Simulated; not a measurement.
# HfIr3: under pressure, part 2 of 4

This session takes HfIr3 and sets out to put it under pressure.

DFT PBEsol, scalar-relativistic, plane waves, PAW. The steps go on from the part before.

### Step 3. Phonons at Γ at 3 GPa

input.yaml

```yaml
crystal:
  lattice:
    - [3.9126895094, 0.0, 0.0]
    - [0.0, 3.9126895094, 0.0]
    - [0.0, 0.0, 3.9126895094]
  atoms:
    - { symbol: Hf, position: [0.0, 0.0, 0.0] }
    - { symbol: Ir, position: [0.0, 0.5, 0.5] }
    - { symbol: Ir, position: [0.5, 0.0, 0.5] }
    - { symbol: Ir, position: [0.5, 0.5, 0.0] }
basis:
  ecutwfc: 420
kpoints:
  mp_grid: { grid: [12, 12, 12] }
hamiltonian:
  xc: pbesol
scf:
  occupations: { method: fermi_dirac, width: 0.15 }
output:
  eigenvalues: true
phonons:
  method: dfpt
  eigenvectors: true
```

Command:

```console
dft run input.yaml --threads 1 --pin off --max-ram 3072MiB --backend cpu --events-out ev --progress --plain --runs-dir out
```

The program printed:

```text
Warning: RAYON_NUM_THREADS=1 ignored (pool sized by the plan → 1); use --threads N
band count auto-derived: 48 (N_el = 77.0; filled up to band 39; 47 by the electrons, moments and atoms)
zone centre: on kpoints.mp_grid the ground state, and the responses unless they are solved on pairs of k-points, stand on 343 of the mesh's 1728 k-points, reduced under 8 symmetry operations, with k and −k counted as one. Each operation leaves every solved displacement unchanged or reverses it
Engine: dft, aarch64-unknown-linux-gnu
Pseudopotentials: kind: paw
Pseudopotential: Hf, paw, valence charge 26, recommended cutoff 420 eV (normal), Hf.paw
Pseudopotential: Ir, paw, valence charge 17, recommended cutoff 420 eV (normal), Ir.paw
Functional definition: PBEsol
  exchange = pbesol_x
  correlation = pbesol_c
Crystal: 4 atoms, lattice volume = 59.900 Å³
Basis set: ecut = 420 eV, 1189 PW (Γ), exchange–correlation on 54×54×54 points (8 copies of the dense FFT grid, shifted against one another)
Bands: 48, of which v1, the nominal top of the filled ones, is band 39 counted from 1 (38 counted from 0)
Symmetry: 48 space group operations
k-points: 343 of 1728 (irreducible under 8 space group operations)
Non-local potential: Hf, projectors of the file, l = 0: 3, l = 1: 2, l = 2: 2, l = 3: 3
Non-local potential: Ir, projectors of the file, l = 0: 3, l = 1: 2, l = 2: 2, l = 3: 1
PAW form: soft (Blöchl's): semilocal exchange-correlation on the pseudo side does not see the compensation charge
PAW frozen core: Hf, regenerated for the run's functional, and the local potential with it (the file was generated under x = pbe(κ = 0.804, μ = 0.2195149727645171), c = pbe(β = 0.06672455060314922))
PAW frozen core: Ir, regenerated for the run's functional, and the local potential with it (the file was generated under x = pbe(κ = 0.804, μ = 0.2195149727645171), c = pbe(β = 0.06672455060314922))
PAW one-centre angular grid: Hf, 590 points (default); XC on 64 Gauss nodes
PAW one-centre angular grid: Ir, 590 points (default); XC on 64 Gauss nodes
Initial density: superposition of atomic densities (neutral atoms: chi_scale 0, normalization atom), corrected by the library's trained network
Initial wavefunctions: pseudopotential atomic-orbital guess
Functional: x = pbesol(κ = 0.804, μ = 0.12345679012345678), c = pbesol(β = 0.046)
SCF iter   1: F=—  HF=-50998.332796 eV  |F-HF|=—  |Δ(HF+E_count)|=         —  Δρ=5.68e-3  dr2=1.66e-2  ethr=1.77e-3  ⟨swp⟩=5.6  Hψ=52792  notcnv=0
preconditioner: auto → Kerker (q_TF=auto, 2.845 Å⁻¹)  [metal: Δε(μ)=0.008 eV  Ē_g=13.222 eV  σ=0.150 eV  W_gap=0.01  n_scr=26 (ndim 8)  ℏωp=34.3 eV  f_vac=0.000  D(μ)=2.72/eV (n_scr^D=26)]
SCF iter   2: F=—  HF=-50998.332731 eV  |F-HF|=—  |Δ(HF+E_count)|=   6.49e-5  Δρ=3.17e-3  dr2=6.45e-3  ethr=2.15e-5  ⟨swp⟩=2.0  Hψ=23431  notcnv=0
SCF iter   3: F=—  HF=-50998.331884 eV  |F-HF|=—  |Δ(HF+E_count)|=   8.47e-4  Δρ=5.54e-4  dr2=1.92e-4  ethr=8.38e-6  ⟨swp⟩=2.4  Hψ=21695  notcnv=0
SCF iter   4: F=—  HF=-50998.331802 eV  |F-HF|=—  |Δ(HF+E_count)|=   8.22e-5  Δρ=3.01e-4  dr2=1.01e-4  ethr=2.49e-7  ⟨swp⟩=2.0  Hψ=24422  notcnv=0
SCF iter   5: F=—  HF=-50998.331765 eV  |F-HF|=—  |Δ(HF+E_count)|=   3.63e-5  Δρ=1.34e-4  dr2=2.45e-5  ethr=1.31e-7  ⟨swp⟩=2.3  Hψ=25350  notcnv=0
SCF iter   6: F=—  HF=-50998.331762 eV  |F-HF|=—  |Δ(HF+E_count)|=   3.57e-6  Δρ=3.07e-5  dr2=1.38e-6  ethr=3.18e-8  ⟨swp⟩=2.0  Hψ=26056  notcnv=0
SCF iter   7: F=—  HF=-50998.331761 eV  |F-HF|=—  |Δ(HF+E_count)|=   6.63e-7  Δρ=4.66e-6  dr2=2.75e-8  ethr=1.80e-9  ⟨swp⟩=2.1  Hψ=26262  notcnv=0
SCF iter   8: F=—  HF=-50998.331761 eV  |F-HF|=—  |Δ(HF+E_count)|=   8.49e-9  Δρ=8.32e-7  dr2=7.56e-10  ethr=3.58e-11  ⟨swp⟩=2.0  Hψ=25846  notcnv=0
SCF iter   9: F=—  HF=-50998.331761 eV  |F-HF|=—  |Δ(HF+E_count)|=  2.04e-10  Δρ=1.44e-7  dr2=8.44e-12  ethr=1.00e-12  ⟨swp⟩=4.7  Hψ=84780  notcnv=0
SCF iter  10: F=-50998.331761 eV  HF=-50998.331761 eV  |F-HF|=2.91e-11  |Δ(HF+E_count)|=  7.28e-12  Δρ=4.24e-8  dr2=1.11e-12  ethr=1.00e-12  ⟨swp⟩=4.8  Hψ=59635  notcnv=0
SCF 1 converged in 10 iterations: F = -50998.331761 eV  dr2 = 1.11e-12
DFPT response loops at Γ: preconditioner auto → Kerker (q_TF=auto, 2.845 Å⁻¹) (partly filled bands, converged f_vac=0.000); β = 1.00, the filter's whole step (`scf.mixing.beta` (0.50) is not read by the response loops under this deck's `scf.mixing.preconditioner`; to damp them name `kerker` or `kerker_dos`, under which they read `scf.mixing.beta`, and type it under 1.00, their step now; both keys bind the ground state too); Broyden in place of MSR1
the response loops of the zone centre start from zero, take more passes and end by a threshold: the memory limit or budget leaves too little room for the subspace of the ground state's own states beside the solves, or none could be made (phonons.method)
```

It took 4.5 min on 1 thread of Arm Neoverse V1, shared host.

Time ran out before the run ended; nothing from it is used below.

### Step 4. Elastic constants at 3 GPa

input.yaml, as its differences from that of step 3:

```diff
@@ -19,5 +19,8 @@
 output:
+  forces: true
+  stress: true
   eigenvalues: true
-phonons:
-  method: dfpt
-  eigenvectors: true
+elastic:
+  mode: relaxed_ion
+  amplitude: 0.005
+  stencil: two_point
```

Command:

```console
dft run input.yaml --threads 1 --pin off --max-ram 3072MiB --backend cpu --events-out ev --progress --plain --runs-dir out
```

The program printed:

```text
Warning: RAYON_NUM_THREADS=1 ignored (pool sized by the plan → 1); use --threads N
band count auto-derived: 49 (N_el = 77.0; filled up to band 39; 47 by the electrons, moments and atoms)
[... 7 set-up lines as earlier in the session ...]
Crystal: 4 atoms, lattice volume = 59.900 Å³
Basis set: ecut = 420 eV, 1189 PW (Γ), exchange–correlation on 54×54×54 points (8 copies of the dense FFT grid, shifted against one another)
Bands: 49, of which v1, the nominal top of the filled ones, is band 39 counted from 1 (38 counted from 0)
[... 2 set-up lines as earlier in the session ...]
k-points: 84 of 1728
[... 10 set-up lines as earlier in the session ...]
SCF iter   1: F=—  HF=-50998.332849 eV  |F-HF|=—  |Δ(HF+E_count)|=         —  Δρ=5.68e-3  dr2=1.66e-2  ethr=1.77e-3  ⟨swp⟩=5.8  Hψ=13516  notcnv=0  defer=11
preconditioner: auto → Kerker (q_TF=auto, 2.845 Å⁻¹)  [metal: Δε(μ)=0.008 eV  Ē_g=13.801 eV  σ=0.150 eV  W_gap=0.01  n_scr=26 (ndim 8)  ℏωp=34.3 eV  f_vac=0.000  D(μ)=2.72/eV (n_scr^D=26)]
SCF iter   2: F=—  HF=-50998.332705 eV  |F-HF|=—  |Δ(HF+E_count)|=   1.44e-4  Δρ=3.18e-3  dr2=6.51e-3  ethr=2.15e-5  ⟨swp⟩=2.0  Hψ=5765  notcnv=0  defer=11
SCF iter   3: F=—  HF=-50998.331847 eV  |F-HF|=—  |Δ(HF+E_count)|=   8.58e-4  Δρ=5.57e-4  dr2=1.95e-4  ethr=8.46e-6  ⟨swp⟩=2.3  Hψ=5222  notcnv=0  defer=16
SCF iter   4: F=—  HF=-50998.331765 eV  |F-HF|=—  |Δ(HF+E_count)|=   8.20e-5  Δρ=3.03e-4  dr2=1.03e-4  ethr=2.53e-7  ⟨swp⟩=2.0  Hψ=6082  notcnv=0  defer=16
SCF iter   5: F=—  HF=-50998.331727 eV  |F-HF|=—  |Δ(HF+E_count)|=   3.78e-5  Δρ=1.37e-4  dr2=2.54e-5  ethr=1.34e-7  ⟨swp⟩=2.2  Hψ=5959  notcnv=0  defer=16
SCF iter   6: F=—  HF=-50998.331760 eV  |F-HF|=—  |Δ(HF+E_count)|=   3.31e-5  Δρ=3.12e-5  dr2=1.44e-6  ethr=3.30e-8  ⟨swp⟩=2.0  Hψ=6401  notcnv=0  defer=16
SCF iter   7: F=—  HF=-50998.331761 eV  |F-HF|=—  |Δ(HF+E_count)|=   6.44e-7  Δρ=4.72e-6  dr2=2.83e-8  ethr=1.87e-9  ⟨swp⟩=2.1  Hψ=6235  notcnv=0  defer=16
SCF iter   8: F=—  HF=-50998.331761 eV  |F-HF|=—  |Δ(HF+E_count)|=   8.75e-9  Δρ=8.51e-7  dr2=7.74e-10  ethr=3.67e-11  ⟨swp⟩=2.0  Hψ=6489  notcnv=0  defer=16
SCF iter   9: F=—  HF=-50998.331761 eV  |F-HF|=—  |Δ(HF+E_count)|=  2.11e-10  Δρ=1.50e-7  dr2=8.97e-12  ethr=1.00e-12  ⟨swp⟩=2.0  Hψ=6417  notcnv=0  defer=16
SCF iter  10: F=—  HF=-50998.331761 eV  |F-HF|=—  |Δ(HF+E_count)|=  7.28e-12  Δρ=4.49e-8  dr2=1.22e-12  ethr=1.17e-14 (applied; sched 1.00e-12)  ⟨swp⟩=2.0  Hψ=6970  notcnv=0  defer=36
[... 2 lines left out ...]
SCF 1 converged in 12 iterations: F = -50998.331761 eV  dr2 = 1.12e-14
Crystal: 4 atoms, lattice volume = 59.600 Å³
Symmetry: 16 space group operations
k-points: 196 of 1728
[... 2 set-up lines as earlier in the session ...]
[... 2 lines left out ...]
preconditioner: auto → Kerker (q_TF=auto, 2.847 Å⁻¹)  [metal: Δε(μ)=0.002 eV  Ē_g=13.840 eV  σ=0.150 eV  W_gap=0.00  n_scr=26 (ndim 8)  ℏωp=34.3 eV  f_vac=0.000  D(μ)=2.71/eV (n_scr^D=26)]
[... 10 lines left out ...]
SCF 2 converged in 11 iterations: F = -50998.323907 eV  dr2 = 1.08e-14
Crystal: 4 atoms, lattice volume = 60.199 Å³
[... 2 lines left out ...]
preconditioner: auto → Kerker (q_TF=auto, 2.843 Å⁻¹)  [metal: Δε(μ)=0.004 eV  Ē_g=13.768 eV  σ=0.150 eV  W_gap=0.01  n_scr=26 (ndim 8)  ℏωp=34.2 eV  f_vac=0.000  D(μ)=2.76/eV (n_scr^D=26)]
[... 7 lines left out ...]
SCF 3 converged in 8 iterations: F = -50998.335200 eV  dr2 = 1.34e-14
Symmetry: 8 space group operations
k-points: 301 of 1728
[... 2 lines left out ...]
preconditioner: auto → Kerker (q_TF=auto, 2.845 Å⁻¹)  [metal: Δε(μ)=0.000 eV  Ē_g=13.802 eV  σ=0.150 eV  W_gap=0.00  n_scr=26 (ndim 8)  ℏωp=34.3 eV  f_vac=0.000  D(μ)=2.74/eV (n_scr^D=26)]
[... 7 lines left out ...]
SCF iter   9: F=-50998.330663 eV  HF=-50998.330663 eV  |F-HF|=0.00e0  |Δ(HF+E_count)|=    0.00e0  Δρ=3.10e-9  dr2=4.16e-15  ethr=1.00e-12  ⟨swp⟩=4.0  Hψ=46984  notcnv=0
SCF 4 converged in 9 iterations: F = -50998.330663 eV  dr2 = 4.16e-15
iter 1 solved again at ethr=6.12e-10 eV; its pass at ethr=3.10e-3 eV (dr2=4.71e-7 eV) is discarded
SCF iter   1: F=—  HF=-50998.330616 eV  |F-HF|=—  |Δ(HF+E_count)|=         —  Δρ=1.44e-4  dr2=4.72e-7  ethr=6.12e-10  ⟨swp⟩=2.2  Hψ=56604  notcnv=0  defer=20
SCF iter   2: F=—  HF=-50998.330662 eV  |F-HF|=—  |Δ(HF+E_count)|=   4.58e-5  Δρ=7.34e-5  dr2=1.34e-7  ethr=6.12e-10  ⟨swp⟩=1.0  Hψ=14459  notcnv=0  defer=20
SCF iter   3: F=—  HF=-50998.330663 eV  |F-HF|=—  |Δ(HF+E_count)|=   1.01e-6  Δρ=1.43e-6  dr2=1.81e-9  ethr=1.74e-10  ⟨swp⟩=1.0  Hψ=14459  notcnv=0  defer=20
SCF iter   4: F=—  HF=-50998.330663 eV  |F-HF|=—  |Δ(HF+E_count)|=  3.27e-10  Δρ=5.99e-7  dr2=1.84e-10  ethr=2.36e-12  ⟨swp⟩=2.1  Hψ=24113  notcnv=0  defer=20
SCF iter   5: F=—  HF=-50998.330663 eV  |F-HF|=—  |Δ(HF+E_count)|=  1.38e-10  Δρ=3.56e-7  dr2=4.58e-11  ethr=2.39e-13 (applied; sched 1.00e-12)  ⟨swp⟩=2.1  Hψ=23994  notcnv=0  defer=278
SCF iter   6: F=—  HF=-50998.330663 eV  |F-HF|=—  |Δ(HF+E_count)|=    0.00e0  Δρ=1.01e-7  dr2=4.10e-12  ethr=5.94e-14 (applied; sched 1.00e-12)  ⟨swp⟩=2.0  Hψ=19485  notcnv=0  defer=288
SCF iter   7: F=—  HF=-50998.330663 eV  |F-HF|=—  |Δ(HF+E_count)|=    0.00e0  Δρ=2.21e-8  dr2=3.44e-13  ethr=5.33e-15 (applied; sched 1.00e-12)  ⟨swp⟩=2.1  Hψ=19723  notcnv=0  defer=290
SCF iter   8: F=-50998.330663 eV  HF=-50998.330663 eV  |F-HF|=0.00e0  |Δ(HF+E_count)|=    0.00e0  Δρ=3.16e-9  dr2=7.14e-15  ethr=1.00e-12  ⟨swp⟩=4.0  Hψ=45676  notcnv=0
SCF 5 converged in 8 iterations: F = -50998.330663 eV  dr2 = 7.14e-15
SCF converged after 12 iterations
Free energy (F): -50998.331761 eV
Harris-Foulkes:  -50998.331761 eV  (|F-HF|=1.46e-11)
Internal energy: -50998.127503 eV  (E = F + TS)
E sigma→0 (E₀):  -50998.229632 eV
Entropy (-TS):   -0.204259 eV (-51.065 meV/atom)
Fermi energy:    25.003546 eV
--- Per-component energies (eV) ---
  E_band       = -65.074407
  E_kinetic    = 2299.426889
  E_local      = -7816.506941  (includes V_loc(G=0)·N_el)
  E_nonlocal   = -1009.183376
  E_hartree    = 3459.179860
  E_xc         = -1100.565092
  E_vxc        = -1169.458692  (∫ρ·V_xc dr)
  E_paw        = -34075.169450  (= ΣΔE_a)
  E_vpaw       = 712.287791  (= ΣTr[D̂ρ^β])
  E_aug_tail   = 0.000201  (compensation charges beyond the density's cutoff)
  E_ewald      = -12757.356539
  E_core_change = 2.046946  (= ΣΔE_core)
  E_smearing   = -0.204259  (= −TS)
  E_closure    = 0.000000  (closes the sum)
  Σ components = -50998.331761   (vs F -50998.331761, Δ=0.00e0)
--- Forces (eV/Å), atoms counted from 1 ---
  atom   1  Hf    -0.00000000    -0.00000000    -0.00000000
  atom   2  Ir     0.00000000     0.00000000     0.00000000
  atom   3  Ir     0.00000000    -0.00000000     0.00000000
  atom   4  Ir     0.00000000     0.00000000    -0.00000000
  max |Σ_I F_I| component: 1.94e-28 eV/Å
--- Stress (GPa, compression-positive) ---
        3.007671      -0.000000       0.000000
        0.000000       3.007671       0.000000
        0.000000       0.000000       3.007671
  P = ⅓ Tr σ = 3.0077 GPa (30.077 kbar)
--- Band table (eV; the first three rows and the last of 84) ---
  k-point 0: bands = ["-67.0041", "-66.9532", "-66.9532", "-36.0678", "-24.0789", "-24.0789", "-24.0789", "-23.7833", "-23.7833", "-23.7833", "-23.6381", "-23.6381", "-23.6381", "-4.8249", "-4.8249", "-4.8249", "14.0012", "14.0012", "14.0012", "14.0069", "14.0069", "14.0069", "14.0119", "15.2966", "18.4487", "18.4830", "18.4830", "19.0933", "19.0933", "19.0933", "22.6480", "22.6480", "22.6480", "24.9803", "24.9803", "26.3363", "26.9248", "26.9248", "26.9248", "27.8995", "27.8995", "27.8995", "29.8482", "29.8482", "31.8392", "31.8392", "31.8392", "36.3244", "36.3244"]
  k-point 1: bands = ["-67.0034", "-66.9540", "-66.9532", "-36.0678", "-24.0746", "-24.0746", "-24.0716", "-23.7846", "-23.7846", "-23.7837", "-23.6459", "-23.6413", "-23.6413", "-4.8320", "-4.8263", "-4.8263", "13.9999", "14.0008", "14.0008", "14.0052", "14.0067", "14.0067", "14.0112", "15.4027", "18.5075", "18.5494", "18.5689", "19.1353", "19.1640", "19.1640", "22.5743", "22.6956", "22.6956", "24.8856", "24.9936", "26.2298", "26.3020", "26.3020", "26.9251", "27.3613", "28.3046", "28.3046", "29.7719", "29.9117", "31.8181", "31.8240", "31.8240", "35.3618", "36.5507"]
  k-point 2: bands = ["-67.0011", "-66.9562", "-66.9532", "-36.0680", "-24.0623", "-24.0623", "-24.0503", "-23.7886", "-23.7886", "-23.7848", "-23.6687", "-23.6498", "-23.6498", "-4.8514", "-4.8301", "-4.8301", "13.9966", "13.9996", "13.9996", "14.0010", "14.0065", "14.0065", "14.0091", "15.7146", "18.6424", "18.7664", "18.8196", "19.2587", "19.3743", "19.3743", "22.3659", "22.8296", "22.8296", "24.6130", "25.0241", "25.3290", "25.3290", "25.9168", "26.2264", "26.9261", "28.4987", "28.4987", "29.5591", "29.7765", "31.7648", "32.0655", "32.0655", "34.3625", "36.9225"]
  k-point 83: bands = ["-66.9700", "-66.9700", "-66.9700", "-36.0650", "-24.2378", "-24.0183", "-24.0183", "-24.0183", "-23.6785", "-23.6785", "-23.6308", "-23.6308", "-23.6308", "-4.8610", "-4.8610", "-4.8610", "14.0008", "14.0008", "14.0008", "14.0059", "14.0059", "14.0059", "14.0070", "18.1913", "18.1913", "18.1913", "18.7532", "21.7751", "21.7751", "21.7751", "22.5784", "22.5784", "22.5784", "23.2640", "23.2640", "24.7784", "25.8038", "25.8038", "25.8038", "26.3778", "26.3778", "26.3778", "28.9823", "28.9823", "28.9823", "30.7768", "30.7768", "35.2838", "35.2838"]
--- Elastic constants: 2 strain directions × 2 members + reference (group order 48) ---
  dense FFT box of the reference and of every strained cell: 27×27×27
  strains applied: 11, 23; error gains: componentwise 1.00 (the most a stress slope's error grows in a printed constant), spectral 1.73 (1 for all six strains in a standard setting)
  C = ∂σ_k/∂η_j (tension-positive GPa; Voigt order 11 22 33 23 13 12):
       472.236    241.153    241.153     -0.000     -0.000     -0.000
       241.153    472.236    241.153     -0.000     -0.000     -0.000
       241.153    241.153    472.236     -0.000     -0.000     -0.000
         0.000     -0.000     -0.000    233.320      0.000      0.000
         0.000      0.000     -0.000      0.000    233.320     -0.000
        -0.000     -0.000     -0.000      0.000      0.000    233.320
  reference stress σ⁰ (GPa):     -3.008     -3.008     -3.008     -0.000     -0.000     -0.000
  C* (energy form; C + prestress term) asymmetry max|C*_kj − C*_jk| = 5.684e-14 GPa — a small one proves nothing (zero by symmetry where the batch's group is 432, −43m or m−3m); a large one is finite-difference/SCF noise where every solve meets its electron count
  moduli (Voigt/Reuss/Hill, GPa): K = 318.18/318.18/318.18   G = 186.21/165.74/175.97   E = 445.75   ν = 0.267
  mechanically stable: yes (min eigenvalue of sym C = 231.08 GPa)
  strain η (Voigt 11):  stress-route row diagonal C_11 = 472.24 GPa, energy-path curvature d²(F+E_count+ΔE)/dδ²/Ω₀ = 472.20 GPa
         δ    σ_11 (GPa)             F (eV)   n_scf  n_hpsi   n_pw
    -5.000e-3      -5.4058      -50998.3239070      11  197653   1189   relax 0 steps, max|allowed force component| 1.32e-29 eV/Å
     5.000e-3      -0.6834      -50998.3351998       8  141306   1208   relax 0 steps, max|allowed force component| 1.01e-29 eV/Å
  strain η (Voigt 23):  stress-route row diagonal C_44 = 233.32 GPa, energy-path curvature d²(F+E_count+ΔE)/dδ²/Ω₀ = 234.87 GPa
         δ    σ_23 (GPa)             F (eV)   n_scf  n_hpsi   n_pw
    -5.000e-3      -1.1666      -50998.3306626       9  267543   1193   relax 0 steps, max|allowed force component| 2.35e-28 eV/Å
     5.000e-3       1.1666      -50998.3306626       8  224501   1193   relax 0 steps, max|allowed force component| 3.27e-28 eV/Å
```

Run time: 3.7 min. Hardware: 1 thread of Arm Neoverse V1, shared host.


(Continued in part 3 of 4.)
